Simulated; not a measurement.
**InP: scans of the energy surface**

Aim: for InP, disturb the structure and relax it again.

The COD entry's cell or inner coordinates are ideal or old and differ from later refinements, so a difference from it is no clean test against experiment.

Method: DFT r2SCAN, scalar-relativistic, plane waves, PAW.

1 further run of the same task is left out (set aside as unsound or not needed).

**1. The system as given**

It takes space group F-43m (No. 216, cubic). Conventional cell: a = 5.907 Å, b = 5.907 Å, c = 5.907 Å, α = 90.00°, β = 90.00°, γ = 90.00°. In (site symmetry -43m) is surrounded by 4 P at 2.56 Å. Around P (site symmetry -43m) lie 4 In at 2.56 Å.

Structure file:

```
CELL_PARAMETERS angstrom
0.00000 2.95357 2.95357
2.95357 0.00000 2.95357
2.95357 2.95357 0.00000
ATOMIC_POSITIONS crystal
In 0.00000 0.00000 0.00000
P 0.75000 0.75000 0.75000
```

This cell was relaxed beforehand with the same method: volume 25.77 Å³/atom, gap on the mesh 1.03 eV.

**2. Zero of the scan**

input.yaml

```yaml
crystal:
  lattice:
    - [0.0, 2.9535689347, 2.9535689347]
    - [2.9535689347, 0.0, 2.9535689347]
    - [2.9535689347, 2.9535689347, 0.0]
  atoms:
    - { symbol: In, position: [0.0, 0.0, 0.0] }
    - { symbol: P, position: [0.75, 0.75, 0.75] }
basis:
  ecutwfc: 500
kpoints:
  mp_grid: { grid: [8, 8, 8] }
hamiltonian:
  xc: r2scan
scf:
  occupations: { method: gaussian, width: 0.05 }
output:
  forces: true
  stress: true
  eigenvalues: true
  write_density: true
  write_potential: true
  elf: true
  volumetric_format: npy
```

Run with:

```bash
> dft run input.yaml --threads 1 --pin off --max-ram 2560MiB --backend cpu --events-out ev --progress --plain --runs-dir out
```

What it wrote:

```text
Warning: RAYON_NUM_THREADS=1 ignored (pool sized by the plan → 1); use --threads N
Engine: dft, x86_64-unknown-linux-gnu
Pseudopotentials: kind: paw
Pseudopotential: In, paw, valence charge 13, recommended cutoff 500 eV (meta_gga), In.paw
Pseudopotential: P, paw, valence charge 5, recommended cutoff 500 eV (meta_gga), P.paw
Functional definition: r2SCAN
  parameter k0 = 0.174
  parameter k1 = 0.065
  parameter a1 = 4.9479
  exchange = r2scan_x(k0 = k0, k1 = k1, a1 = a1)
  correlation = r2scan_c
Crystal: 2 atoms, lattice volume = 51.531 Å³
Basis set: ecut = 500 eV, 1291 PW (Γ), exchange–correlation on 128×128×128 points (64 copies of the dense FFT grid, shifted against one another)
Bands: 13, of which v1, the nominal top of the filled ones, is band 9 counted from 1 (8 counted from 0)
Symmetry: 24 space group operations
Space group: F-43m (ITA 216), of the structure as read, at distance tolerance 3.7e-5 Å
k-points: 29 of 512 (time reversal used)
Non-local potential: In, projectors of the file, l = 0: 2, l = 1: 2, l = 2: 2, l = 3: 2
Non-local potential: P, projectors of the file, l = 0: 2, l = 1: 2, l = 2: 2
PAW form: soft (Blöchl's): semilocal exchange-correlation on the pseudo side does not see the compensation charge
PAW frozen core: In, regenerated for the run's functional (the file was generated under x = pbe(κ = 0.804, μ = 0.2195149727645171), c = pbe(β = 0.06672455060314922))
PAW frozen core: P, regenerated for the run's functional (the file was generated under x = pbe(κ = 0.804, μ = 0.2195149727645171), c = pbe(β = 0.06672455060314922))
PAW one-centre angular grid: In, 590 points (default); XC on 289 of its mesh's 2783 points in the sphere
PAW one-centre angular grid: P, 302 points (default); XC on 160 Gauss nodes
Initial density: superposition of atomic densities (neutral atoms: chi_scale 0, normalization atom), corrected by the library's trained network
Initial wavefunctions: pseudopotential atomic-orbital guess
Functional: x = r2scan, c = r2scan; τ floored in thin density (d = 2e-4 eV/Å³)
SCF iter   1: F=—  HF=-6371.731232 eV  |F-HF|=—  |Δ(HF+E_count)|=         —  Δρ=6.81e-3  dr2=1.83e-2  dr2_τ=1.03e-2  ethr=1.77e-3  ⟨swp⟩=6.1  Hψ=2586  notcnv=0
preconditioner: auto → none  [insulator: Δε(μ)=0.968 eV  Ē_g=15.466 eV  σ=0.050 eV  W_gap=1.00  n_scr=14 (ndim 8)  ℏωp=21.9 eV  f_vac=0.023  D(μ)=0.00/eV (n_scr^D=0)  ε∞_Penn≈3.0]
SCF iter   2: F=—  HF=-6371.737928 eV  |F-HF|=—  |Δ(HF+E_count)|=   6.70e-3  Δρ=1.82e-3  dr2=1.97e-3  dr2_τ=1.14e-4  ethr=1.02e-4  ⟨swp⟩=2.3  Hψ=995  notcnv=0
SCF iter   3: F=—  HF=-6371.737932 eV  |F-HF|=—  |Δ(HF+E_count)|=   3.70e-6  Δρ=1.08e-3  dr2=3.59e-4  dr2_τ=1.08e-5  ethr=1.10e-5  ⟨swp⟩=3.0  Hψ=635  notcnv=0
SCF iter   4: F=—  HF=-6371.738022 eV  |F-HF|=—  |Δ(HF+E_count)|=   9.00e-5  Δρ=4.71e-4  dr2=6.93e-5  dr2_τ=1.24e-6  ethr=2.00e-6  ⟨swp⟩=1.6  Hψ=426  notcnv=0
SCF iter   5: F=—  HF=-6371.738030 eV  |F-HF|=—  |Δ(HF+E_count)|=   8.61e-6  Δρ=8.89e-5  dr2=2.44e-6  dr2_τ=5.64e-8  ethr=3.85e-7  ⟨swp⟩=2.1  Hψ=599  notcnv=0
SCF iter   6: F=-6371.738031 eV  HF=-6371.738031 eV  |F-HF|=1.55e-8  |Δ(HF+E_count)|=   6.45e-7  Δρ=1.36e-5  dr2=6.10e-8  dr2_τ=1.61e-9  ethr=5.56e-10  ⟨swp⟩=10.6  Hψ=3237  notcnv=0
SCF 1 converged in 6 iterations: F = -6371.738031 eV  dr2 = 6.10e-8
SCF converged after 6 iterations
Free energy (F): -6371.738031 eV
Harris-Foulkes:  -6371.738031 eV  (|F-HF|=1.55e-8)
Internal energy: -6371.738031 eV  (E = F + TS)
E sigma→0 (E₀):  -6371.738031 eV
Fermi energy:    7.036812 eV
--- Per-component energies (eV) ---
  E_band       = -66.019985
  E_kinetic    = 312.658686
  E_local      = -1413.858207  (includes V_loc(G=0)·N_el)
  E_nonlocal   = 401.511621
  E_hartree    = 558.386690
  E_xc         = -258.755571
  E_vxc        = -170.897081  (∫ρ·V_xc dr)
  E_paw        = -4761.382054  (= ΣΔE_a)
  E_vpaw       = -322.416687  (= ΣTr[D̂ρ^β])
  E_aug_tail   = 0.000008  (compensation charges beyond the density's cutoff)
  E_vtau       = 10.211740  (kinetic-family band-sum trace: ∫τ·v_τ [+ j·A + Jᵃ·Aᵃ] dr)
  E_ewald      = -1211.173909
  E_core_change = 0.874704  (= ΣΔE_core)
  E_smearing   = -0.000000  (= −TS)
  E_closure    = -0.000000  (closes the sum)
  Σ components = -6371.738031   (vs F -6371.738031, Δ=0.00e0)
--- Forces (eV/Å), atoms counted from 1 ---
  atom   1  In    -0.00000000     0.00000000     0.00000000
  atom   2  P      0.00000000    -0.00000000     0.00000000
  max |Σ_I F_I| component: 5.55e-17 eV/Å
--- Stress (GPa, compression-positive) ---
       -0.011412      -0.000000      -0.000000
        0.000000      -0.011412       0.000000
       -0.000000       0.000000      -0.011412
  P = ⅓ Tr σ = -0.0114 GPa (-0.114 kbar)
--- Band table (eV; the first three rows and the last of 29) ---
  k-point 0: bands = ["-8.1405", "-8.1405", "-8.1405", "-7.9845", "-7.9845", "-5.3137", "6.5217", "6.5217", "6.5217", "7.5493", "10.9477", "10.9477", "10.9477"]
  k-point 1: bands = ["-8.1596", "-8.1331", "-8.1331", "-7.9844", "-7.9844", "-5.1328", "5.0248", "6.3377", "6.3377", "8.4586", "11.0964", "11.2274", "11.2274"]
  k-point 2: bands = ["-8.2031", "-8.1173", "-8.1173", "-7.9818", "-7.9818", "-4.6298", "3.0832", "5.9668", "5.9668", "8.6209", "11.6544", "11.6544", "12.2007"]
  k-point 28: bands = ["-8.2954", "-8.0790", "-8.0445", "-8.0040", "-7.9694", "-2.8675", "0.9078", "3.5612", "3.6265", "11.0924", "11.2087", "12.4959", "13.0962"]
```

Wall time 14 s (1 thread of Intel Xeon at 2.50GHz (Skylake/Cascade Lake), shared host); peak memory 0.48 GiB.

The maps below are laid out on this run's own conventional cell (a, b, c = 5.907, 5.907, 5.907 Å).

Density in a lattice plane of the grid's cell (edges 5.91 and 5.91 Å, at 0.000 of the third edge), which holds In.

Ten even steps from ' ' (0.01 e/Å³) to '@' (13.14 e/Å³):
```
**++::..                                  ..::++
::::..                                      ..::
                                                
                                                
                                                
                                                
                                                
                    ..::::::..                  
                  ..::++**++::..                
                  ..--##@@##--..                
                  ..::++**++::..                
                    ..::::::..                  
                                                
                                                
                                                
                                                
                                                
::::..                                      ..::
**++::..                                  ..::++
@@##--..                                  ..--##
```
Columns run along the first of these edges and rows up along the second, over one cell in 24 and 20 even steps from the bottom left corner. Atoms in the plane (fractional): In at (0.00, 0.00), In at (0.50, 0.50).

ELF in the same plane.

Ten even steps from ' ' (0.00) to '@' (0.53):
```
    ::====----::..              ..::----====::  
::--====--==++==--..          ..--==++==--====--
========++####**++--....  ....--++**####++======
----==++%%@@@@%%##++--::..::--++##%%@@@@%%++==--
----==**%%@@@@@@%%**==------==**%%@@@@@@%%**==--
..::--++##%%@@@@%%++==------==++%%@@@@%%##++--::
  ..::--++**####++==============++####**++--::..
      ..--==++==--====--::--====--==++==--..    
        ..::----====::      ::====----::..      
        ..::----====..      ..====----::..      
        ..::----====::      ::====----::..      
      ..--==++==--====--::--====--==++==--..    
  ....--++**####++==============++####**++--....
..::--++##%%@@@@%%++==------==++%%@@@@%%##++--::
----==**%%@@@@@@%%**==------==**%%@@@@@@%%**==--
----==++%%@@@@%%##++--::..::--++##%%@@@@%%++==--
========++####**++--::..  ..::--++**####++======
::--====--==++==--..          ..--==++==--====--
    ::====----::..              ..::----====::  
    ..====----::..              ..::----====..  
```
Columns run along the first of these edges and rows up along the second, over one cell in 24 and 20 even steps from the bottom left corner. Atoms in the plane (fractional): In at (0.00, 0.00), In at (0.50, 0.50).

Both are smooth fields of the valence electrons: close to the nuclei they are not physical.

The highest ELF values outside the cores: 0.90 on the P–In line, 0.9 Å from P.

Reference values: F = -6371.7380 eV; pressure -0.01 GPa; largest force 0.000 eV/Å; gap on the mesh 1.03 eV.

**3. The disturbance**

All atoms moved at random, sigma 0.02 Å a component. Displacements in the unstrained cell, with the mean shift removed:

| atom | ux (Å) | uy (Å) | uz (Å) |
| --- | --- | --- | --- |
| In1 | -0.013 | -0.002 | -0.012 |
| P2 | 0.013 | 0.002 | 0.012 |

**4. The disturbed cell, one point**

input.yaml: that of step 2 with these lines changed.

```diff
@@ -6,4 +6,4 @@
   atoms:
-    - { symbol: In, position: [0.0, 0.0, 0.0] }
-    - { symbol: P, position: [0.75, 0.75, 0.75] }
+    - { symbol: In, position: [-0.0002433787, -0.0038779044, -0.0003632702] }
+    - { symbol: P, position: [0.7502433787, 0.7538779044, 0.7503632702] }
 basis:
```

Run with:

```bash
> dft run input.yaml --threads 1 --pin off --max-ram 2560MiB --backend cpu --events-out ev --progress --plain --runs-dir out
```

What it wrote:

```text
Warning: RAYON_NUM_THREADS=1 ignored (pool sized by the plan → 1); use --threads N
Engine: dft, x86_64-unknown-linux-gnu
Pseudopotentials: kind: paw
Pseudopotential: In, paw, valence charge 13, recommended cutoff 500 eV (meta_gga), In.paw
Pseudopotential: P, paw, valence charge 5, recommended cutoff 500 eV (meta_gga), P.paw
Functional definition: r2SCAN
  parameter k0 = 0.174
  parameter k1 = 0.065
  parameter a1 = 4.9479
  exchange = r2scan_x(k0 = k0, k1 = k1, a1 = a1)
  correlation = r2scan_c
Crystal: 2 atoms, lattice volume = 51.531 Å³
Basis set: ecut = 500 eV, 1291 PW (Γ), exchange–correlation on 128×128×128 points (64 copies of the dense FFT grid, shifted against one another)
Bands: 13, of which v1, the nominal top of the filled ones, is band 9 counted from 1 (8 counted from 0)
Symmetry: 1 space group operations
Space group: P1 (ITA 1), of the structure as read, at distance tolerance 3.7e-5 Å
k-points: 260 of 512 (time reversal used)
Non-local potential: In, projectors of the file, l = 0: 2, l = 1: 2, l = 2: 2, l = 3: 2
Non-local potential: P, projectors of the file, l = 0: 2, l = 1: 2, l = 2: 2
PAW form: soft (Blöchl's): semilocal exchange-correlation on the pseudo side does not see the compensation charge
PAW frozen core: In, regenerated for the run's functional (the file was generated under x = pbe(κ = 0.804, μ = 0.2195149727645171), c = pbe(β = 0.06672455060314922))
PAW frozen core: P, regenerated for the run's functional (the file was generated under x = pbe(κ = 0.804, μ = 0.2195149727645171), c = pbe(β = 0.06672455060314922))
PAW one-centre angular grid: In, 590 points (default); XC on 289 of its mesh's 2783 points in the sphere
PAW one-centre angular grid: P, 302 points (default); XC on 160 Gauss nodes
Initial density: superposition of atomic densities (neutral atoms: chi_scale 0, normalization atom), corrected by the library's trained network
Initial wavefunctions: pseudopotential atomic-orbital guess
Functional: x = r2scan, c = r2scan; τ floored in thin density (d = 2e-4 eV/Å³)
SCF iter   1: F=—  HF=-6371.726310 eV  |F-HF|=—  |Δ(HF+E_count)|=         —  Δρ=6.82e-3  dr2=1.84e-2  dr2_τ=1.03e-2  ethr=1.77e-3  ⟨swp⟩=6.1  Hψ=23240  notcnv=0
preconditioner: auto → none  [insulator: Δε(μ)=0.907 eV  Ē_g=15.467 eV  σ=0.050 eV  W_gap=1.00  n_scr=14 (ndim 8)  ℏωp=21.9 eV  f_vac=0.024  D(μ)=0.00/eV (n_scr^D=0)  ε∞_Penn≈3.0]
SCF iter   2: F=—  HF=-6371.733040 eV  |F-HF|=—  |Δ(HF+E_count)|=   6.73e-3  Δρ=1.82e-3  dr2=1.99e-3  dr2_τ=1.14e-4  ethr=1.02e-4  ⟨swp⟩=2.3  Hψ=8936  notcnv=0
SCF iter   3: F=—  HF=-6371.733031 eV  |F-HF|=—  |Δ(HF+E_count)|=   9.16e-6  Δρ=1.08e-3  dr2=3.61e-4  dr2_τ=1.08e-5  ethr=1.11e-5  ⟨swp⟩=3.0  Hψ=5759  notcnv=0
SCF iter   4: F=—  HF=-6371.733120 eV  |F-HF|=—  |Δ(HF+E_count)|=   8.95e-5  Δρ=4.59e-4  dr2=6.58e-5  dr2_τ=1.20e-6  ethr=2.01e-6  ⟨swp⟩=1.8  Hψ=3934  notcnv=0
SCF iter   5: F=—  HF=-6371.733131 eV  |F-HF|=—  |Δ(HF+E_count)|=   1.04e-5  Δρ=8.52e-5  dr2=2.20e-6  dr2_τ=5.29e-8  ethr=3.65e-7  ⟨swp⟩=2.3  Hψ=5707  notcnv=0
SCF iter   6: F=-6371.733131 eV  HF=-6371.733131 eV  |F-HF|=1.58e-8  |Δ(HF+E_count)|=   6.21e-7  Δρ=1.24e-5  dr2=5.19e-8  dr2_τ=1.63e-9  ethr=5.56e-10  ⟨swp⟩=10.8  Hψ=29089  notcnv=0
SCF 1 converged in 6 iterations: F = -6371.733131 eV  dr2 = 5.19e-8
  Residual-converged pass: ⟨swp⟩=1.0  Hψ=4430  notcnv=0  max |occ|·‖R‖ = 7.0e-9 eV (tolerance 1.0e-8 eV)  dr2=5.19e-8  dr2_τ=1.63e-9  dr2_onsite=6.67e-9  max |Δocc| = 1.9e-54
SCF converged after 6 iterations
Free energy (F): -6371.733131 eV
Harris-Foulkes:  -6371.733131 eV  (|F-HF|=1.58e-8)
Internal energy: -6371.733131 eV  (E = F + TS)
E sigma→0 (E₀):  -6371.733131 eV
Fermi energy:    7.066127 eV
--- Per-component energies (eV) ---
  E_band       = -66.041431
  E_kinetic    = 312.665735
  E_local      = -1413.928184  (includes V_loc(G=0)·N_el)
  E_nonlocal   = 401.512788
  E_hartree    = 558.406218
  E_xc         = -258.759326
  E_vxc        = -170.902182  (∫ρ·V_xc dr)
  E_paw        = -4761.378599  (= ΣΔE_a)
  E_vpaw       = -322.410911  (= ΣTr[D̂ρ^β])
  E_aug_tail   = 0.000008  (compensation charges beyond the density's cutoff)
  E_vtau       = 10.212108  (kinetic-family band-sum trace: ∫τ·v_τ [+ j·A + Jᵃ·Aᵃ] dr)
  E_ewald      = -1211.126476
  E_core_change = 0.874704  (= ΣΔE_core)
  E_smearing   = -0.000000  (= −TS)
  E_closure    = 0.000000  (closes the sum)
  Σ components = -6371.733131   (vs F -6371.733131, Δ=0.00e0)
--- Forces (eV/Å), atoms counted from 1 ---
  atom   1  In     0.19909546     0.04300919     0.19360630
  atom   2  P     -0.19910604    -0.04301107    -0.19361803
  max |Σ_I F_I| component: 1.17e-5 eV/Å
--- Stress (GPa, compression-positive) ---
        0.011234       0.587255       0.125867
        0.587255       0.032358       0.603964
        0.125867       0.603964       0.012435
  P = ⅓ Tr σ = 0.0187 GPa (0.187 kbar)
--- Band table (eV; the first three rows and the last of 260) ---
  k-point 0: bands = ["-8.1521", "-8.1414", "-8.1354", "-7.9864", "-7.9864", "-5.3130", "6.4500", "6.5296", "6.5825", "7.5497", "10.9136", "10.9418", "10.9930"]
  k-point 1: bands = ["-8.1632", "-8.1409", "-8.1291", "-7.9863", "-7.9862", "-5.1324", "5.0284", "6.2780", "6.3925", "8.4583", "11.0826", "11.1895", "11.2819"]
  k-point 2: bands = ["-8.2058", "-8.1249", "-8.1144", "-7.9839", "-7.9834", "-4.6301", "3.0882", "5.9014", "6.0301", "8.6175", "11.5719", "11.7335", "12.2026"]
  k-point 259: bands = ["-8.2678", "-8.0987", "-8.0954", "-7.9742", "-7.9734", "-3.5641", "0.6742", "5.5145", "5.5858", "8.3750", "11.6469", "11.7540", "14.0418"]
```

Wall time 1.7 min (1 thread of Intel Xeon at 2.50GHz (Skylake/Cascade Lake), shared host); peak memory 0.7 GiB.

Axes a, b and c in the maps are those of this run's conventional cell (a, b, c = 7.235, 4.177, 4.177 Å).

Density in a lattice plane of the grid's cell (edges 7.23 and 4.18 Å, at 0.000 of the third edge), which holds In and P.

Values in e/Å³, 6 rows by 12 columns:
```
 2.50  0.27  0.05  0.02  0.02  0.04  0.08  0.11  0.11  0.12  0.49  3.42
 0.21  0.06  0.02  0.02  0.02  0.02  0.03  0.03  0.04  0.13  0.38  0.47
 0.14  0.05  0.04  0.04  0.03  0.02  0.01  0.03  0.12  0.45  0.74  0.45
 0.19  0.25  0.20  0.09  0.04  0.02  0.03  0.12  0.53  0.30  0.56  0.43
 2.12  3.12  0.48  0.09  0.03  0.02  0.08  0.38  0.55  0.35  0.69  0.42
13.12  3.39  0.21  0.04  0.02  0.04  0.14  0.38  0.51  0.41  0.34  3.13
```
Columns run along the first of these edges and rows up along the second, over one cell in 12 and 6 even steps from the bottom left corner. Atoms in the plane (fractional): In at (1.00, 1.00), P at (0.75, 0.25).

ELF in the same plane.

Values, 6 rows by 12 columns:
```
0.17 0.23 0.10 0.01 0.02 0.09 0.30 0.44 0.42 0.28 0.23 0.12
0.34 0.14 0.02 0.01 0.02 0.02 0.04 0.04 0.06 0.30 0.35 0.34
0.54 0.14 0.10 0.08 0.04 0.01 0.01 0.04 0.47 0.83 0.90 0.83
0.35 0.22 0.20 0.17 0.06 0.02 0.04 0.48 0.71 0.08 0.36 0.83
0.19 0.15 0.23 0.17 0.04 0.02 0.33 0.77 0.34 0.13 0.90 0.34
0.00 0.13 0.20 0.08 0.02 0.10 0.53 0.77 0.73 0.81 0.31 0.14
```
Columns run along the first of these edges and rows up along the second, over one cell in 12 and 6 even steps from the bottom left corner. Atoms in the plane (fractional): In at (1.00, 1.00), P at (0.75, 0.25).

Both are smooth fields of the valence electrons: close to the nuclei they are not physical.

Maxima of ELF outside the ion cores: 0.90 on the P–In line, 0.9 Å from P.

**5. Relaxing from there**

input.yaml: that of step 4 with these lines changed.

```diff
@@ -20,5 +20,5 @@
   eigenvalues: true
-  write_density: true
-  write_potential: true
-  elf: true
-  volumetric_format: npy
+relax:
+  adjacent_minimum: "off"
+  f_tol: 0.01
+  max_steps: 80
```

Run with:

```bash
> dft run input.yaml --threads 1 --pin off --max-ram 2560MiB --backend cpu --events-out ev --progress --plain --runs-dir out
```

What it wrote (excerpt; [...] marks lines left out):

```text
Warning: output.stress: scf.convergence.dr2_threshold = 1e-7 eV (the SCF's general default) is looser than the 2e-10 eV advised for a printed stress (1e-10 eV for each atom of the cell: 2). What an SCF threshold leaves in a stress goes as its square root, and in the free energy as the [...]
Warning: RAYON_NUM_THREADS=1 ignored (pool sized by the plan → 1); use --threads N
[...]
Pseudopotentials: kind: paw
Pseudopotential: In, paw, valence charge 13, recommended cutoff 500 eV (meta_gga), In.paw
Pseudopotential: P, paw, valence charge 5, recommended cutoff 500 eV (meta_gga), P.paw
[...]
        0.000399      -0.011348       0.000421
       -0.000340       0.000421      -0.011349
  P = ⅓ Tr σ = -0.0113 GPa (-0.113 kbar)
--- Band table (eV; the first three rows and the last of 260) ---
  k-point 0: bands = ["-8.1404", "-8.1404", "-8.1404", "-7.9845", "-7.9845", "-5.3137", "6.5217", "6.5217", "6.5218", "7.5493", "10.9477", "10.9478", "10.9478"]
[...]
--- Relaxed structure (3 steps of the walk, 3 accepted, 0 SCFs on fresh bases) ---
  F+E_penalty+E_count = -6371.73803089 eV   max|allowed force component| = 1.429e-4 eV/Å
  atoms:
    - { symbol: In, position: [1.2924728667060476e-6, -4.146927845376427e-6, 1.1377272848760434e-6] }
    - { symbol: P, position: [0.7499987075271332, 0.7500041469278454, 0.749998862272715] }
```

It took 4.7 min on 1 thread of Intel Xeon at 2.50GHz (Skylake/Cascade Lake), shared host; peak memory 0.73 GiB.

Relaxation path:

| step | E - E(step 1) (eV/cell) | largest force component (eV/Å) |
| --- | --- | --- |
| 1 | 0.0000 | 0.1991 |
| 2 | -0.0049 | 0.0162 |
| 3 | -0.0049 | 0.0001 |

Step 1 is the start.

**6. Breaking the symmetry**

All atoms moved at random, sigma 0.4 Å a component. Displacements in the unstrained cell, with the mean shift removed:

| atom | ux (Å) | uy (Å) | uz (Å) |
| --- | --- | --- | --- |
| In1 | 0.906 | -0.455 | -0.295 |
| P2 | -0.906 | 0.455 | 0.295 |

**7. The disturbed cell, one point**

input.yaml

```yaml
crystal:
  lattice:
    - [0.0, 2.9535689347, 2.9535689347]
    - [2.9535689347, 0.0, 2.9535689347]
    - [2.9535689347, 2.9535689347, 0.0]
  atoms:
    - { symbol: In, position: [-0.2803307028, 0.1806066213, 0.126225923] }
    - { symbol: P, position: [1.0303307028, 0.5693933787, 0.623774077] }
basis:
  ecutwfc: 500
kpoints:
  mp_grid: { grid: [8, 8, 8] }
hamiltonian:
  xc: r2scan
scf:
  occupations: { method: gaussian, width: 0.05 }
output:
  forces: true
  stress: true
  eigenvalues: true
```

Run with:

```bash
> dft run input.yaml --threads 1 --pin off --max-ram 2560MiB --backend cpu --events-out ev --progress --plain --runs-dir out
```

What it wrote (excerpt; [...] marks lines left out):

```text
Warning: RAYON_NUM_THREADS=1 ignored (pool sized by the plan → 1); use --threads N
[...]
Pseudopotentials: kind: paw
Pseudopotential: In, paw, valence charge 13, recommended cutoff 500 eV (meta_gga), In.paw
Pseudopotential: P, paw, valence charge 5, recommended cutoff 500 eV (meta_gga), P.paw
Functional definition: r2SCAN
[...]
Crystal: 2 atoms, lattice volume = 51.531 Å³
[...]
  atom   1  In     1.30029407     1.25661093    -4.75957182
  atom   2  P     -1.30027622    -1.25658936     4.75960756
[...]
--- Stress (GPa, compression-positive) ---
       -7.197823       2.466947      -2.146372
        2.466946      -1.328340      -4.983348
       -2.146376      -4.983353      26.687730
  P = ⅓ Tr σ = 6.0539 GPa (60.539 kbar)
--- Band table (eV; the first three rows and the last of 260) ---
  k-point 0: bands = ["-8.9709", "-8.5711", "-8.5035", "-8.4087", "-8.3827", "-4.9681", "5.3389", "6.3315", "6.7817", "7.6018", "11.1745", "11.6774", "13.4285"]
[...]
```

Wall time 77 s (1 thread of Intel Xeon at 2.50GHz (Skylake/Cascade Lake), shared host); peak memory 0.7 GiB.

(Part 1 of 3 ends here.)
